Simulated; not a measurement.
# Pt: biaxial against axial strain

The task, for Pt: strain the cell in the xy plane and along z independently.

Method: DFT r2SCAN, scalar-relativistic, plane waves, PAW.

**1. The starting structure**

It takes space group Im-3m (No. 229, cubic). The conventional cell has a = 3.168 Å, b = 3.168 Å, c = 3.168 Å, α = 90.00°, β = 90.00°, γ = 90.00°. Pt (site symmetry m-3m) has 8 Pt at 2.74 Å as nearest neighbours.

As a file:

```cif
data_structure
_symmetry_space_group_name_H-M 'Im-3m'
_symmetry_Int_Tables_number 229
_cell_length_a 3.1684
_cell_length_b 3.1684
_cell_length_c 3.1684
_cell_angle_alpha 90.000
_cell_angle_beta 90.000
_cell_angle_gamma 90.000
_cell_volume 31.81
loop_
_atom_site_label
_atom_site_type_symbol
_atom_site_symmetry_multiplicity
_atom_site_Wyckoff_symbol
_atom_site_fract_x
_atom_site_fract_y
_atom_site_fract_z
_atom_site_occupancy
Pt1 Pt 2 a 0.00000 0.00000 0.00000 1
```

It goes back to an entry of the Materials Project, which need not be the stable form.

The cell is taken as given, not relaxed at this level.

**2. Zero of energy**

The reference gives a free energy of -12536.6894 eV, pressure -6.49 GPa, largest force 0.000 eV/Å and gap on the mesh none (metal). It was computed beforehand with the settings of the runs below.

**3. The scan: biaxial against axial strain**

The cell is strained by p along both x and y and by q along z, with fractional coordinates fixed.

**4. Point p = -0.030, q = -0.030**

Contents of input.yaml:

```yaml
crystal:
  lattice:
    - [-1.5366934, 1.5366934, 1.5366934]
    - [1.5366934, -1.5366934, 1.5366934]
    - [1.5366934, 1.5366934, -1.5366934]
  atoms:
    - { symbol: Pt, position: [0.0, 0.0, 0.0] }
basis:
  ecutwfc: 500
kpoints:
  mp_grid: { grid: [22, 22, 22] }
hamiltonian:
  xc: r2scan
scf:
  occupations: { method: gaussian, width: 0.15 }
output:
  forces: true
  stress: true
  eigenvalues: true
```

Launch:

```bash
$ dft run input.yaml --threads 1 --pin off --max-ram 2560MiB --backend cpu --events-out ev --progress --plain --runs-dir out
```

Output, cut to the lines that bear on the results:

```text
Warning: RAYON_NUM_THREADS=1 ignored (pool sized by the plan → 1); use --threads N
[...]
Pseudopotentials: kind: paw
Pseudopotential: Pt, paw, valence charge 18, recommended cutoff 500 eV (meta_gga), Pt.paw
Functional definition: r2SCAN
[...]
Crystal: 1 atoms, lattice volume = 14.515 Å³
Basis set: ecut = 500 eV, 369 PW (Γ), exchange–correlation on 80×80×80 points (64 copies of the dense FFT grid, shifted against one another)
Bands: 13, of which v1, the nominal top of the filled ones, is band 9 counted from 1 (8 counted from 0)
Symmetry: 48 space group operations
Space group: Im-3m (ITA 229), of the structure as read, at distance tolerance 2.4e-5 Å
k-points: 328 of 10648
[...]
SCF converged after 6 iterations
Free energy (F): -12536.642440 eV
[...]
E sigma→0 (E₀):  -12536.636816 eV
Entropy (-TS):   -0.011248 eV (-11.248 meV/atom)
Fermi energy:    24.081469 eV
[...]
--- Forces (eV/Å), atoms counted from 1 ---
  atom   1  Pt    -0.00000000     0.00000000     0.00000000
[...]
--- Stress (GPa, compression-positive) ---
       19.812610      -0.000000       0.000000
       -0.000000      19.812610       0.000000
       -0.000000      -0.000000      19.812610
  P = ⅓ Tr σ = 19.8126 GPa (198.126 kbar)
--- Band table (eV; the first three rows and the last of 328) ---
  k-point 0: bands = ["-76.2935", "-29.6417", "-29.6417", "-29.6417", "13.4618", "19.9945", "19.9945", "19.9945", "22.8310", "22.8310", "42.0051", "42.0051", "42.0051"]
[...]
```

Wall time 15 s (1 thread of Intel Xeon at 2.50GHz (Skylake/Cascade Lake), shared host); peak memory 0.4 GiB.

**5. Point p = -0.030, q = 0.000**

input.yaml, as its differences from that of step 4:

```diff
@@ -2,5 +2,5 @@
   lattice:
-    - [-1.5366934, 1.5366934, 1.5366934]
-    - [1.5366934, -1.5366934, 1.5366934]
-    - [1.5366934, 1.5366934, -1.5366934]
+    - [-1.5366934, 1.5366934, 1.58422]
+    - [1.5366934, -1.5366934, 1.58422]
+    - [1.5366934, 1.5366934, -1.58422]
   atoms:
```

Launch:

```bash
$ dft run input.yaml --threads 1 --pin off --max-ram 2560MiB --backend cpu --events-out ev --progress --plain --runs-dir out
```

Output, cut to the lines that bear on the results:

```text
Warning: RAYON_NUM_THREADS=1 ignored (pool sized by the plan → 1); use --threads N
[...]
[... 3 set-up lines as earlier in the session ...]
[...]
Crystal: 1 atoms, lattice volume = 14.964 Å³
Basis set: ecut = 500 eV, 377 PW (Γ), exchange–correlation on 80×80×80 points (64 copies of the dense FFT grid, shifted against one another)
[...]
--- Forces (eV/Å), atoms counted from 1 ---
  atom   1  Pt     0.00000000     0.00000000     0.00000000
[...]
--- Stress (GPa, compression-positive) ---
        8.545044       0.000000       0.000000
        0.000000       8.545044       0.000000
        0.000000       0.000000      11.564878
  P = ⅓ Tr σ = 9.5517 GPa (95.517 kbar)
--- Band table (eV; the first three rows and the last of 834) ---
  k-point 0: bands = ["-77.1420", "-30.5141", "-30.5141", "-30.5095", "12.8527", "19.1459", "19.1459", "19.4224", "21.7588", "22.1023", "40.6718", "41.3013", "41.3013"]
[...]
```

It took 40 s on 1 thread of Intel Xeon at 2.50GHz (Skylake/Cascade Lake), shared host; peak memory 0.51 GiB.

**6. p = -0.030, q = 0.030**

input.yaml, as its differences from that of step 5:

```diff
@@ -2,5 +2,5 @@
   lattice:
-    - [-1.5366934, 1.5366934, 1.58422]
-    - [1.5366934, -1.5366934, 1.58422]
-    - [1.5366934, 1.5366934, -1.58422]
+    - [-1.5366934, 1.5366934, 1.6317466]
+    - [1.5366934, -1.5366934, 1.6317466]
+    - [1.5366934, 1.5366934, -1.6317466]
   atoms:
```

Launch:

```bash
$ dft run input.yaml --threads 1 --pin off --max-ram 2560MiB --backend cpu --events-out ev --progress --plain --runs-dir out
```

Output, cut to the lines that bear on the results:

```text
[...]
SCF converged after 6 iterations
Free energy (F): -12536.707941 eV
[...]
E sigma→0 (E₀):  -12536.701999 eV
Entropy (-TS):   -0.011885 eV (-11.885 meV/atom)
Fermi energy:    22.262025 eV
[...]
--- Forces (eV/Å), atoms counted from 1 ---
  atom   1  Pt     0.00000000    -0.00000000    -0.00000000
[...]
--- Stress (GPa, compression-positive) ---
       -0.698917       0.000000       0.000000
        0.000000      -0.698917       0.000000
        0.000000      -0.000000       4.035542
  P = ⅓ Tr σ = 0.8792 GPa (8.792 kbar)
--- Band table (eV; the first three rows and the last of 834) ---
  k-point 0: bands = ["-77.9449", "-31.3370", "-31.3370", "-31.3312", "12.2804", "18.3665", "18.3665", "18.8750", "20.7509", "21.3677", "39.4509", "40.6311", "40.6311"]
[...]
```

Wall time 42 s (1 thread of Intel Xeon at 2.50GHz (Skylake/Cascade Lake), shared host); peak memory 0.52 GiB.

**7. p = 0.000, q = -0.030**

input.yaml, as its differences from that of step 6:

```diff
@@ -2,5 +2,5 @@
   lattice:
-    - [-1.5366934, 1.5366934, 1.6317466]
-    - [1.5366934, -1.5366934, 1.6317466]
-    - [1.5366934, 1.5366934, -1.6317466]
+    - [-1.58422, 1.58422, 1.5366934]
+    - [1.58422, -1.58422, 1.5366934]
+    - [1.58422, 1.58422, -1.5366934]
   atoms:
```

Launch:

```bash
$ dft run input.yaml --threads 1 --pin off --max-ram 2560MiB --backend cpu --events-out ev --progress --plain --runs-dir out
```

Output, cut to the lines that bear on the results:

```text
Warning: RAYON_NUM_THREADS=1 ignored (pool sized by the plan → 1); use --threads N
[...]
[... 3 set-up lines as earlier in the session ...]
[...]
Crystal: 1 atoms, lattice volume = 15.427 Å³
Basis set: ecut = 500 eV, 381 PW (Γ), exchange–correlation on 80×80×80 points (64 copies of the dense FFT grid, shifted against one another)
[...]
--- Forces (eV/Å), atoms counted from 1 ---
  atom   1  Pt     0.00000000    -0.00000000     0.00000000
[...]
--- Stress (GPa, compression-positive) ---
        1.917580       0.000000       0.000000
        0.000000       1.917580      -0.000000
       -0.000000      -0.000000      -1.312882
  P = ⅓ Tr σ = 0.8408 GPa (8.408 kbar)
--- Band table (eV; the first three rows and the last of 834) ---
  k-point 0: bands = ["-77.9623", "-31.3589", "-31.3510", "-31.3510", "12.2664", "18.3132", "18.5873", "18.5873", "20.8947", "21.2426", "39.9711", "39.9711", "40.6222"]
[...]
```

Wall time 46 s (1 thread of Intel Xeon at 2.50GHz (Skylake/Cascade Lake), shared host); peak memory 0.52 GiB.

**8. p = 0.000, q = 0.030**

input.yaml, as its differences from that of step 7:

```diff
@@ -2,5 +2,5 @@
   lattice:
-    - [-1.58422, 1.58422, 1.5366934]
-    - [1.58422, -1.58422, 1.5366934]
-    - [1.58422, 1.58422, -1.5366934]
+    - [-1.58422, 1.58422, 1.6317466]
+    - [1.58422, -1.58422, 1.6317466]
+    - [1.58422, 1.58422, -1.6317466]
   atoms:
```

Launch:

```bash
$ dft run input.yaml --threads 1 --pin off --max-ram 2560MiB --backend cpu --events-out ev --progress --plain --runs-dir out
```

Output, cut to the lines that bear on the results:

```text
[...]
SCF converged after 6 iterations
Free energy (F): -12536.662954 eV
[...]
E sigma→0 (E₀):  -12536.656474 eV
Entropy (-TS):   -0.012959 eV (-12.959 meV/atom)
Fermi energy:    20.498351 eV
[...]
--- Forces (eV/Å), atoms counted from 1 ---
  atom   1  Pt     0.00000000     0.00000000     0.00000000
[...]
--- Stress (GPa, compression-positive) ---
      -13.317015      -0.000000       0.000000
       -0.000000     -13.317015       0.000000
       -0.000000      -0.000000     -11.192807
  P = ⅓ Tr σ = -12.6089 GPa (-126.089 kbar)
--- Band table (eV; the first three rows and the last of 834) ---
  k-point 0: bands = ["-79.5049", "-32.9332", "-32.9332", "-32.9301", "11.1724", "17.0168", "17.0168", "17.2496", "19.3033", "19.5849", "38.0832", "38.6544", "38.6544"]
[...]
```

Wall time 46 s (1 thread of Intel Xeon at 2.50GHz (Skylake/Cascade Lake), shared host); peak memory 0.56 GiB.

**9. p = 0.030, q = -0.030**

input.yaml, as its differences from that of step 8:

```diff
@@ -2,5 +2,5 @@
   lattice:
-    - [-1.58422, 1.58422, 1.6317466]
-    - [1.58422, -1.58422, 1.6317466]
-    - [1.58422, 1.58422, -1.6317466]
+    - [-1.6317466, 1.6317466, 1.5366934]
+    - [1.6317466, -1.6317466, 1.5366934]
+    - [1.6317466, 1.6317466, -1.5366934]
   atoms:
```

Launch:

```bash
$ dft run input.yaml --threads 1 --pin off --max-ram 2560MiB --backend cpu --events-out ev --progress --plain --runs-dir out
```

Output, cut to the lines that bear on the results:

```text
[...]
SCF converged after 6 iterations
Free energy (F): -12536.672437 eV
[...]
E sigma→0 (E₀):  -12536.665856 eV
Entropy (-TS):   -0.013162 eV (-13.162 meV/atom)
Fermi energy:    20.532690 eV
[...]
--- Forces (eV/Å), atoms counted from 1 ---
  atom   1  Pt     0.00000000     0.00000000     0.00000000
[...]
--- Stress (GPa, compression-positive) ---
      -10.891887       0.000000       0.000000
        0.000000     -10.891887      -0.000000
       -0.000000       0.000000     -16.051688
  P = ⅓ Tr σ = -12.6118 GPa (-126.118 kbar)
--- Band table (eV; the first three rows and the last of 834) ---
  k-point 0: bands = ["-79.4929", "-32.9281", "-32.9137", "-32.9137", "11.1843", "16.7953", "17.2968", "17.2968", "19.1185", "19.7488", "38.0849", "38.0849", "39.3514"]
[...]
```

Wall time 43 s (1 thread of Intel Xeon at 2.50GHz (Skylake/Cascade Lake), shared host); peak memory 0.56 GiB.

**10. Point p = 0.030, q = 0.000**

input.yaml, as its differences from that of step 9:

```diff
@@ -2,5 +2,5 @@
   lattice:
-    - [-1.6317466, 1.6317466, 1.5366934]
-    - [1.6317466, -1.6317466, 1.5366934]
-    - [1.6317466, 1.6317466, -1.5366934]
+    - [-1.6317466, 1.6317466, 1.58422]
+    - [1.6317466, -1.6317466, 1.58422]
+    - [1.6317466, 1.6317466, -1.58422]
   atoms:
```

Launch:

```bash
$ dft run input.yaml --threads 1 --pin off --max-ram 2560MiB --backend cpu --events-out ev --progress --plain --runs-dir out
```

Output, cut to the lines that bear on the results:

```text
[...]
SCF converged after 6 iterations
Free energy (F): -12536.616478 eV
[...]
E sigma→0 (E₀):  -12536.609753 eV
Entropy (-TS):   -0.013451 eV (-13.451 meV/atom)
Fermi energy:    19.686788 eV
[...]
--- Forces (eV/Å), atoms counted from 1 ---
  atom   1  Pt    -0.00000000     0.00000000     0.00000000
[...]
--- Stress (GPa, compression-positive) ---
      -16.914080       0.000000       0.000000
        0.000000     -16.914080       0.000000
        0.000000      -0.000000     -19.237648
  P = ⅓ Tr σ = -17.6886 GPa (-176.886 kbar)
--- Band table (eV; the first three rows and the last of 834) ---
  k-point 0: bands = ["-80.2313", "-33.6781", "-33.6720", "-33.6720", "10.6615", "16.2784", "16.5092", "16.5092", "18.5349", "18.8203", "37.4433", "37.4433", "38.0367"]
[...]
```

Run time: 46 s. Hardware: 1 thread of Intel Xeon at 2.50GHz (Skylake/Cascade Lake), shared host; peak memory 0.56 GiB.

**11. Point p = 0.030, q = 0.030**

input.yaml, as its differences from that of step 10:

```diff
@@ -2,5 +2,5 @@
   lattice:
-    - [-1.6317466, 1.6317466, 1.58422]
-    - [1.6317466, -1.6317466, 1.58422]
-    - [1.6317466, 1.6317466, -1.58422]
+    - [-1.6317466, 1.6317466, 1.6317466]
+    - [1.6317466, -1.6317466, 1.6317466]
+    - [1.6317466, 1.6317466, -1.6317466]
   atoms:
```

Launch:

```bash
$ dft run input.yaml --threads 1 --pin off --max-ram 2560MiB --backend cpu --events-out ev --progress --plain --runs-dir out
```

Output, cut to the lines that bear on the results:

```text
[...]
SCF converged after 6 iterations
Free energy (F): -12536.551518 eV
[...]
E sigma→0 (E₀):  -12536.544565 eV
Entropy (-TS):   -0.013905 eV (-13.905 meV/atom)
Fermi energy:    18.896579 eV
[...]
--- Forces (eV/Å), atoms counted from 1 ---
  atom   1  Pt    -0.00000000     0.00000000     0.00000000
[...]
--- Stress (GPa, compression-positive) ---
      -21.842518      -0.000000       0.000000
       -0.000000     -21.842518      -0.000000
       -0.000000      -0.000000     -21.842518
  P = ⅓ Tr σ = -21.8425 GPa (-218.425 kbar)
--- Band table (eV; the first three rows and the last of 328) ---
  k-point 0: bands = ["-80.9328", "-34.3902", "-34.3902", "-34.3902", "10.1697", "15.7839", "15.7839", "15.7839", "17.9430", "17.9430", "36.8309", "36.8309", "36.8309"]
[...]
```

Wall time 16 s (1 thread of Intel Xeon at 2.50GHz (Skylake/Cascade Lake), shared host); peak memory 0.44 GiB.

**12. Point p = -0.030, q = -0.015**

input.yaml, as its differences from that of step 11:

```diff
@@ -2,5 +2,5 @@
   lattice:
-    - [-1.6317466, 1.6317466, 1.6317466]
-    - [1.6317466, -1.6317466, 1.6317466]
-    - [1.6317466, 1.6317466, -1.6317466]
+    - [-1.5366934, 1.5366934, 1.5604567]
+    - [1.5366934, -1.5366934, 1.5604567]
+    - [1.5366934, 1.5366934, -1.5604567]
   atoms:
```

Launch:

```bash
$ dft run input.yaml --threads 1 --pin off --max-ram 2560MiB --backend cpu --events-out ev --progress --plain --runs-dir out
```

Output, cut to the lines that bear on the results:

```text
[...]
SCF converged after 6 iterations
Free energy (F): -12536.667198 eV
[...]
E sigma→0 (E₀):  -12536.661413 eV
Entropy (-TS):   -0.011570 eV (-11.570 meV/atom)
Fermi energy:    23.602323 eV
[...]
--- Forces (eV/Å), atoms counted from 1 ---
  atom   1  Pt     0.00000000    -0.00000000    -0.00000000
[...]
--- Stress (GPa, compression-positive) ---
       13.905064       0.000000       0.000000
        0.000000      13.905064      -0.000000
        0.000000      -0.000000      15.588216
  P = ⅓ Tr σ = 14.4661 GPa (144.661 kbar)
--- Band table (eV; the first three rows and the last of 834) ---
  k-point 0: bands = ["-76.7237", "-30.0844", "-30.0844", "-30.0816", "13.1524", "19.5610", "19.5610", "19.7052", "22.2865", "22.4677", "41.3236", "41.6486", "41.6486"]
[...]
```

Run time: 29 s. Hardware: 1 thread of Intel Xeon at 2.50GHz (Skylake/Cascade Lake), shared host; peak memory 0.51 GiB.

**13. At p = -0.030, q = 0.015**

input.yaml, as its differences from that of step 12:

```diff
@@ -2,5 +2,5 @@
   lattice:
-    - [-1.5366934, 1.5366934, 1.5604567]
-    - [1.5366934, -1.5366934, 1.5604567]
-    - [1.5366934, 1.5366934, -1.5604567]
+    - [-1.5366934, 1.5366934, 1.6079833]
+    - [1.5366934, -1.5366934, 1.6079833]
+    - [1.5366934, 1.5366934, -1.6079833]
   atoms:
```

Launch:

```bash
$ dft run input.yaml --threads 1 --pin off --max-ram 2560MiB --backend cpu --events-out ev --progress --plain --runs-dir out
```

Output, cut to the lines that bear on the results:

```text
[...]
SCF converged after 6 iterations
Free energy (F): -12536.699702 eV
[...]
E sigma→0 (E₀):  -12536.693749 eV
Entropy (-TS):   -0.011905 eV (-11.905 meV/atom)
Fermi energy:    22.694272 eV
[...]
--- Forces (eV/Å), atoms counted from 1 ---
  atom   1  Pt     0.00000000    -0.00000000    -0.00000000
[...]
--- Stress (GPa, compression-positive) ---
        3.675583       0.000000       0.000000
        0.000000       3.675583      -0.000000
        0.000000      -0.000000       7.744315
  P = ⅓ Tr σ = 5.0318 GPa (50.318 kbar)
--- Band table (eV; the first three rows and the last of 834) ---
  k-point 0: bands = ["-77.5491", "-30.9317", "-30.9317", "-30.9260", "12.5621", "18.7480", "18.7480", "19.1457", "21.2470", "21.7354", "40.0480", "40.9625", "40.9625"]
[...]
```

Wall time 27 s (1 thread of Intel Xeon at 2.50GHz (Skylake/Cascade Lake), shared host); peak memory 0.51 GiB.

**14. Point p = -0.015, q = -0.030**

input.yaml, as its differences from that of step 13:

```diff
@@ -2,5 +2,5 @@
   lattice:
-    - [-1.5366934, 1.5366934, 1.6079833]
-    - [1.5366934, -1.5366934, 1.6079833]
-    - [1.5366934, 1.5366934, -1.6079833]
+    - [-1.5604567, 1.5604567, 1.5366934]
+    - [1.5604567, -1.5604567, 1.5366934]
+    - [1.5604567, 1.5604567, -1.5366934]
   atoms:
```

Launch:

```bash
$ dft run input.yaml --threads 1 --pin off --max-ram 2560MiB --backend cpu --events-out ev --progress --plain --runs-dir out
```

Output, cut to the lines that bear on the results:

```text
[...]
SCF converged after 6 iterations
Free energy (F): -12536.684231 eV
[...]
E sigma→0 (E₀):  -12536.678308 eV
Entropy (-TS):   -0.011846 eV (-11.846 meV/atom)
Fermi energy:    23.130223 eV
[...]
--- Forces (eV/Å), atoms counted from 1 ---
  atom   1  Pt     0.00000000     0.00000000     0.00000000
[...]
--- Stress (GPa, compression-positive) ---
       10.099297      -0.000000       0.000000
       -0.000000      10.099297       0.000000
        0.000000       0.000000       8.398701
  P = ⅓ Tr σ = 9.5324 GPa (95.324 kbar)
--- Band table (eV; the first three rows and the last of 834) ---
  k-point 0: bands = ["-77.1464", "-30.5197", "-30.5162", "-30.5162", "12.8488", "19.1318", "19.2753", "19.2753", "21.8421", "22.0243", "40.9680", "40.9680", "41.2983"]
[...]
```

It took 28 s on 1 thread of Intel Xeon at 2.50GHz (Skylake/Cascade Lake), shared host; peak memory 0.51 GiB.

**15. Point p = -0.015, q = 0.000**

input.yaml, as its differences from that of step 14:

```diff
@@ -2,5 +2,5 @@
   lattice:
-    - [-1.5604567, 1.5604567, 1.5366934]
-    - [1.5604567, -1.5604567, 1.5366934]
-    - [1.5604567, 1.5604567, -1.5366934]
+    - [-1.5604567, 1.5604567, 1.58422]
+    - [1.5604567, -1.5604567, 1.58422]
+    - [1.5604567, 1.5604567, -1.58422]
   atoms:
```

Launch:

```bash
$ dft run input.yaml --threads 1 --pin off --max-ram 2560MiB --backend cpu --events-out ev --progress --plain --runs-dir out
```

Output, cut to the lines that bear on the results:

```text
[...]
SCF converged after 6 iterations
Free energy (F): -12536.698758 eV
[...]
E sigma→0 (E₀):  -12536.692665 eV
Entropy (-TS):   -0.012185 eV (-12.185 meV/atom)
Fermi energy:    22.213722 eV
[...]
--- Forces (eV/Å), atoms counted from 1 ---
  atom   1  Pt    -0.00000000     0.00000000     0.00000000
[...]
--- Stress (GPa, compression-positive) ---
        0.352255       0.000000       0.000000
        0.000000       0.352255       0.000000
        0.000000      -0.000000       1.790315
  P = ⅓ Tr σ = 0.8316 GPa (8.316 kbar)
--- Band table (eV; the first three rows and the last of 834) ---
  k-point 0: bands = ["-77.9660", "-31.3586", "-31.3586", "-31.3561", "12.2629", "18.4419", "18.4419", "18.5741", "20.9895", "21.1534", "39.9691", "40.2789", "40.2789"]
[...]
```

It took 34 s on 1 thread of Intel Xeon at 2.50GHz (Skylake/Cascade Lake), shared host; peak memory 0.52 GiB.

**16. Point p = -0.015, q = 0.030**

input.yaml, as its differences from that of step 15:

```diff
@@ -2,5 +2,5 @@
   lattice:
-    - [-1.5604567, 1.5604567, 1.58422]
-    - [1.5604567, -1.5604567, 1.58422]
-    - [1.5604567, 1.5604567, -1.58422]
+    - [-1.5604567, 1.5604567, 1.6317466]
+    - [1.5604567, -1.5604567, 1.6317466]
+    - [1.5604567, 1.5604567, -1.6317466]
   atoms:
```

Launch:

```bash
$ dft run input.yaml --threads 1 --pin off --max-ram 2560MiB --backend cpu --events-out ev --progress --plain --runs-dir out
```

Output, cut to the lines that bear on the results:

```text
[...]
SCF converged after 6 iterations
Free energy (F): -12536.695107 eV
[...]
E sigma→0 (E₀):  -12536.688806 eV
Entropy (-TS):   -0.012602 eV (-12.602 meV/atom)
Fermi energy:    21.358405 eV
[...]
--- Forces (eV/Å), atoms counted from 1 ---
  atom   1  Pt     0.00000000     0.00000000     0.00000000
[...]
--- Stress (GPa, compression-positive) ---
       -7.615261       0.000000      -0.000000
        0.000000      -7.615261      -0.000000
       -0.000000      -0.000000      -4.216126
  P = ⅓ Tr σ = -6.4822 GPa (-64.822 kbar)
--- Band table (eV; the first three rows and the last of 834) ---
  k-point 0: bands = ["-78.7427", "-32.1539", "-32.1539", "-32.1494", "11.7122", "17.6758", "17.6758", "18.0407", "20.0157", "20.4578", "38.7516", "39.6222", "39.6222"]
[...]
```

It took 39 s on 1 thread of Intel Xeon at 2.50GHz (Skylake/Cascade Lake), shared host; peak memory 0.55 GiB.

(Part 1 of 2 ends here.)
